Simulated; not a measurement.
# AlH₆NOSSi: one molecule under many settings, part 2 of 2

Gaussian basis; the settings change from run to run. The steps go on from the part before.

### Step 7. B97M-V/x2c-TZVPPall

in.yaml

```yaml
crystal:
  periodic: [false, false, false]
  atoms:
    - {symbol: N, position_ang: [-1.162574, 2.278122, 0.047979]}
    - {symbol: Al, position_ang: [-0.049165, 0.994496, -0.388588]}
    - {symbol: S, position_ang: [1.467382, 1.340564, -1.914716]}
    - {symbol: O, position_ang: [-0.155986, -0.501500, 0.373817]}
    - {symbol: Si, position_ang: [0.186528, -2.044888, 0.740802]}
    - {symbol: H, position_ang: [-1.168998, 3.199317, -0.356451]}
    - {symbol: H, position_ang: [-1.885749, 2.189348, 0.742213]}
    - {symbol: H, position_ang: [1.948357, 0.091028, -1.794633]}
    - {symbol: H, position_ang: [0.551011, -2.158682, 2.177360]}
    - {symbol: H, position_ang: [1.328820, -2.537593, -0.079791]}
    - {symbol: H, position_ang: [-0.994426, -2.907112, 0.472607]}
basis:
  gaussian: {orbitals: x2c-TZVPPall}
hamiltonian: {xc: {name: B97M-V}}
output: {forces: true}
```

On the command line:

```bash
$ dft run in.yaml --threads 4 --pin off --events-out ev --progress --plain --max-ram 10444MiB
```

Log, cut to the lines that bear on the results:

```text
Functional definition: B97M-V
  name "B97M-V"
  cite "Mardirossian & Head-Gordon, J. Chem. Phys. 142, 074111 (2015) doi:10.1063/1.4907719"
  cite "Becke, J. Chem. Phys. 107, 8554 (1997) doi:10.1063/1.475007"
  cite "Vydrov & Van Voorhis, J. Chem. Phys. 133, 244103 (2010) doi:10.1063/1.3521275"
  # Of w^i u^j: cxij and so on, Table III.
[...]
  gx(w, u) = cx00 + cx01*u + cx02*u^2 + (cx10 + cx11*u)*w
  gss(w, u) = css00 + css02*u^2 + css10*w + (css32*w^3 + css42*w^4)*u^2
  gos(w, u) = cos00 + cos01*u + cos03*u^3 + cos10*w + cos32*w^3*u^2
[...]
      + integral(e_c_pw_mod_opposite_spin*gos(b97_w_opposite, b97_u_opposite)) + vv10(b, c)
1521 factors; their error is unknown
[...]
mean field -29004.95330520 eV, -1065.9123737027 hartree, gradient 5.2e-5 eV, S^2 0.000000; 0 other end points of the search recorded, 0 dependent functions left out
[...]
Atom 1 at    -0.049165     0.994496    -0.388588 Å, force    -0.019915    -0.038093     0.035777 eV/Å
Atom 2 at     1.467382     1.340564    -1.914716 Å, force    -0.018480    -0.106466     0.063817 eV/Å
Atom 3 at    -0.155986    -0.501500     0.373817 Å, force     0.061951    -0.158263     0.011694 eV/Å
Atom 4 at     0.186528    -2.044888     0.740802 Å, force    -0.078309     0.296198    -0.065131 eV/Å
Atom 5 at    -1.168998     3.199317    -0.356451 Å, force    -0.055333    -0.201911     0.140267 eV/Å
Atom 6 at    -1.885749     2.189348     0.742213 Å, force     0.148887     0.103332    -0.180901 eV/Å
Atom 7 at     1.948357     0.091028    -1.794633 Å, force    -0.039210     0.097743    -0.007966 eV/Å
Atom 8 at     0.551011    -2.158682     2.177360 Å, force    -0.020137    -0.008595    -0.096270 eV/Å
Atom 9 at     1.328820    -2.537593    -0.079791 Å, force    -0.063514     0.013674     0.054342 eV/Å
Atom 10 at    -0.994426    -2.907112     0.472607 Å, force     0.086915     0.044347     0.023167 eV/Å
Dipole moment:    -0.198871     0.154783     0.111441 e Å
```

It took 3.6 s on 4 threads of AMD EPYC 9R45, shared host.

Largest force 0.313 eV/Å, dipole 1.32 D.

### Step 8. PBE0/ANO-RCC-VTZP

Set apart from the defaults: unrestricted orbitals, coordinates scaled by 1.12, a grid of angular degree 23, D3(BJ) dispersion, the search for lower states set to off.

in.yaml

```yaml
crystal:
  periodic: [false, false, false]
  atoms:
    - {symbol: N, position_ang: [-1.302082, 2.551497, 0.053737]}
    - {symbol: Al, position_ang: [-0.055064, 1.113836, -0.435218]}
    - {symbol: S, position_ang: [1.643468, 1.501432, -2.144482]}
    - {symbol: O, position_ang: [-0.174705, -0.561680, 0.418675]}
    - {symbol: Si, position_ang: [0.208911, -2.290274, 0.829699]}
    - {symbol: H, position_ang: [-1.309278, 3.583235, -0.399225]}
    - {symbol: H, position_ang: [-2.112039, 2.452070, 0.831278]}
    - {symbol: H, position_ang: [2.182160, 0.101951, -2.009989]}
    - {symbol: H, position_ang: [0.617132, -2.417723, 2.438643]}
    - {symbol: H, position_ang: [1.488278, -2.842105, -0.089366]}
    - {symbol: H, position_ang: [-1.113757, -3.255965, 0.529320]}
basis:
  gaussian: {orbitals: ANO-RCC-VTZP, final_grid: {core_spheres: 8, valence_spheres: 7, degree: 23}}
magnetization: {spin_polarized: true, initial_magnetization: 0}
hamiltonian: {xc: {name: PBE0}, dispersion: d3bj}
scf: {lower_state_search: off}
```

Launched as before.

Log, cut to the lines that bear on the results:

```text
Functional definition: PBE0
  name "PBE0"
  cite "Adamo & Barone, J. Chem. Phys. 110, 6158 (1999) doi:10.1063/1.478522"
  cite "Perdew, Burke & Ernzerhof, Phys. Rev. Lett. 77, 3865 (1996) doi:10.1103/PhysRevLett.77.3865"
  parent pbe
[...]
1911 factors; their error is unknown
[...]
mean field -28995.70086411 eV, -1065.5723527639 hartree, gradient 8.4e-6 eV, S^2 0.000000; 0 other end points of the search recorded, 0 dependent functions left out
reference -28995.70092776 eV, -1065.5723551032 hartree; 32, 32 occupied and 214, 214 virtual orbitals, 1911 factors
Total energy: -28995.90023293 eV, -1065.5796794332 hartree
Relativity: scalar
Checks for a lower state left out: stability, starts, cluster_reference, orbital_swaps, neighbouring_geometries, increment
```

Run time: 3.3 s. Hardware: 4 threads of AMD EPYC 9R45, shared host; peak memory 1.1 GiB.

⟨S²⟩ 0.000.

### Step 9. LC-wPBE/aug-cc-pVDZ

This run has unrestricted orbitals, atoms shaken by 0.08 Å.

in.yaml

```yaml
crystal:
  periodic: [false, false, false]
  atoms:
    - {symbol: N, position_ang: [-1.237201, 2.248562, 0.091092]}
    - {symbol: Al, position_ang: [-0.142448, 0.981487, -0.512220]}
    - {symbol: S, position_ang: [1.401196, 1.367820, -1.861574]}
    - {symbol: O, position_ang: [-0.088985, -0.490151, 0.395969]}
    - {symbol: Si, position_ang: [0.160982, -2.062849, 0.661948]}
    - {symbol: H, position_ang: [-1.193513, 3.254891, -0.153708]}
    - {symbol: H, position_ang: [-1.850449, 2.198082, 0.708292]}
    - {symbol: H, position_ang: [1.950787, 0.152781, -1.850696]}
    - {symbol: H, position_ang: [0.535548, -2.188592, 2.136566]}
    - {symbol: H, position_ang: [1.315699, -2.499433, 0.003764]}
    - {symbol: H, position_ang: [-0.999664, -2.859957, 0.495903]}
basis:
  gaussian: {orbitals: aug-cc-pVDZ}
magnetization: {spin_polarized: true, initial_magnetization: 0}
hamiltonian: {xc: {name: LC-wPBE}}
```

Same command.

Log, cut to the lines that bear on the results:

```text
Functional definition: LC-wPBE
  name "LC-wPBE"
  cite "Vydrov & Scuseria, J. Chem. Phys. 125, 234109 (2006) doi:10.1063/1.2409292"
  cite "Heyd & Scuseria, J. Chem. Phys. 120, 7274 (2004) doi:10.1063/1.1668634"
  cite "Ernzerhof & Perdew, J. Chem. Phys. 109, 3313 (1998) doi:10.1063/1.476928"
  cite "Perdew, Burke & Ernzerhof, Phys. Rev. Lett. 77, 3865 (1996) doi:10.1103/PhysRevLett.77.3865"
  parent pbe
[...]
1782 factors; their error is unknown
879 factors; integrals over basis functions are off by at most 1.5e-5 eV
[...]
mean field -28938.63546114 eV, -1063.4752378852 hartree, gradient 1.9e-5 eV, S^2 0.000000; 0 other end points of the search recorded, 0 dependent functions left out
reference -28938.63546115 eV, -1063.4752378857 hartree; 32, 32 occupied and 149, 149 virtual orbitals, 1782 factors
Total energy: -28938.63546115 eV, -1063.4752378857 hartree
```

Run time: 2.1 s. Hardware: 4 threads of AMD EPYC 9R45, shared host; peak memory 0.7 GiB.

⟨S²⟩ 0.000.

### Step 10. BHLYP/def2-SVPD

Options: multiplicity 3, coordinates scaled by 1.05, the search for lower states set to off.

in.yaml

```yaml
crystal:
  periodic: [false, false, false]
  atoms:
    - {symbol: N, position_ang: [-1.220702, 2.392029, 0.050378]}
    - {symbol: Al, position_ang: [-0.051623, 1.044221, -0.408017]}
    - {symbol: S, position_ang: [1.540751, 1.407592, -2.010452]}
    - {symbol: O, position_ang: [-0.163786, -0.526575, 0.392508]}
    - {symbol: Si, position_ang: [0.195855, -2.147132, 0.777842]}
    - {symbol: H, position_ang: [-1.227448, 3.359283, -0.374274]}
    - {symbol: H, position_ang: [-1.980036, 2.298815, 0.779324]}
    - {symbol: H, position_ang: [2.045775, 0.095579, -1.884365]}
    - {symbol: H, position_ang: [0.578561, -2.266616, 2.286228]}
    - {symbol: H, position_ang: [1.395261, -2.664473, -0.083780]}
    - {symbol: H, position_ang: [-1.044147, -3.052468, 0.496237]}
basis:
  gaussian: {orbitals: def2-SVPD}
magnetization: {spin_polarized: true, initial_magnetization: 2}
hamiltonian: {xc: {name: BHLYP}}
scf: {lower_state_search: off}
output: {forces: true}
```

Launched as before.

Log, cut to the lines that bear on the results:

```text
Functional definition: BHLYP
  name "BHLYP"
  cite "Becke, J. Chem. Phys. 98, 1372 (1993) doi:10.1063/1.464304"
  cite "Becke, Phys. Rev. A 38, 3098 (1988) doi:10.1103/PhysRevA.38.3098"
  cite "Lee, Yang & Parr, Phys. Rev. B 37, 785 (1988) doi:10.1103/PhysRevB.37.785"
[...]
1578 factors; integrals over basis functions are off by at most 1.4e-3 eV
[...]
mean field -28932.05913366 eV, -1063.2335623078 hartree, gradient 2.8e-6 eV, S^2 2.005683; 0 other end points of the search recorded, 0 dependent functions left out
[...]
reference -28932.05936222 eV, -1063.2335707073 hartree; 33, 31 occupied and 133, 135 virtual orbitals, 1578 factors
Total energy: -28932.05936222 eV, -1063.2335707073 hartree
Atom 0 at    -1.220702     2.392029     0.050378 Å, force    -1.942175     2.165692     0.794698 eV/Å
[...]
Atom 2 at     1.540751     1.407592    -2.010452 Å, force     0.021183    -1.451459     0.625921 eV/Å
Atom 3 at    -0.163786    -0.526575     0.392508 Å, force     0.350717    -0.090537    -0.287883 eV/Å
Atom 4 at     0.195855    -2.147132     0.777842 Å, force    -0.037495     0.244429    -0.080503 eV/Å
Atom 5 at    -1.227448     3.359283    -0.374274 Å, force     0.000554    -0.561105     0.249373 eV/Å
Atom 6 at    -1.980036     2.298815     0.779324 Å, force     0.415972     0.071473    -0.408330 eV/Å
Atom 7 at     2.045775     0.095579    -1.884365 Å, force    -0.510816     1.387286    -0.154129 eV/Å
Atom 8 at     0.578561    -2.266616     2.286228 Å, force    -0.341567     0.145137    -1.295857 eV/Å
Atom 9 at     1.395261    -2.664473    -0.083780 Å, force    -1.027207     0.470909     0.728396 eV/Å
Atom 10 at    -1.044147    -3.052468     0.496237 Å, force     1.046465     0.818133     0.236911 eV/Å
Dipole moment:    -0.459845     0.369932     0.251323 e Å
Checks for a lower state left out: stability, starts, cluster_reference, orbital_swaps, neighbouring_geometries, increment
```

It took 3 s on 4 threads of AMD EPYC 9R45, shared host; peak memory 0.57 GiB.

Largest force 3.809 eV/Å, dipole 3.08 D, ⟨S²⟩ 2.006.

### Step 11. All runs side by side

| level | charge | multiplicity | geometry | functions | energy (eV) | time |
| --- | --- | --- | --- | --- | --- | --- |
| SVWN5/aug-pcseg-2 | -1 | 2 | shaken | 380 | -28826.111 | 25 s |
| B3LYP/aug-cc-pVTZ | 0 | 1 | relaxed | 380 | -28954.215 | 5.5 s |
| CAM-B3LYP/def2-TZVPD | 0 | 1 | relaxed | 263 | -28951.997 | 3.2 s |
| r2SCAN/def2-SVP | 0 | 1 | relaxed | 112 | -28934.893 | 1 s |
| PBEsol/STO-3G | 0 | 1 | relaxed | 43 | -28532.609 | 0.25 s |
| B97M-V/x2c-TZVPPall | 0 | 1 | relaxed | 272 | -29004.953 | 3.6 s |
| PBE0/ANO-RCC-VTZP | 0 | 1 | scaled | 246 | -28995.900 | 3.3 s |
| LC-wPBE/aug-cc-pVDZ | 0 | 1 | shaken | 181 | -28938.635 | 2.1 s |
| BHLYP/def2-SVPD | 0 | 3 | scaled | 166 | -28932.059 | 3 s |

### Step 12. What came out

The summary covers parts 1 to 2.

```
                                         quantity                    value
                                             runs                        9
                                         quickest    PBEsol/STO-3G, 0.25 s
                                          slowest  SVWN5/aug-pcseg-2, 25 s
spread of total energies, same state and geometry                 472.3 eV
                  dipole, same state and geometry           1.20 to 1.35 D
```

In words: Run time spans a factor of 100, from PBEsol/STO-3G to SVWN5/aug-pcseg-2. The jobs differ in tasks and options as well as level. Total energies at one charge and spin differ by 472 eV between levels, so only differences within one level mean anything. Some of these runs are scalar-relativistic and others not, which shifts the totals of all-electron atoms past neon by several eV an atom and more; core potentials, where a basis has them, take the core out of the total altogether. At the PBE0-D4/def2-TZVP geometry and in the same state, the sound runs without point charges leave forces up to 0.69 eV/Å (r2SCAN/def2-SVP). At that geometry and state the dipole changes by 13 % between the lowest and highest value.
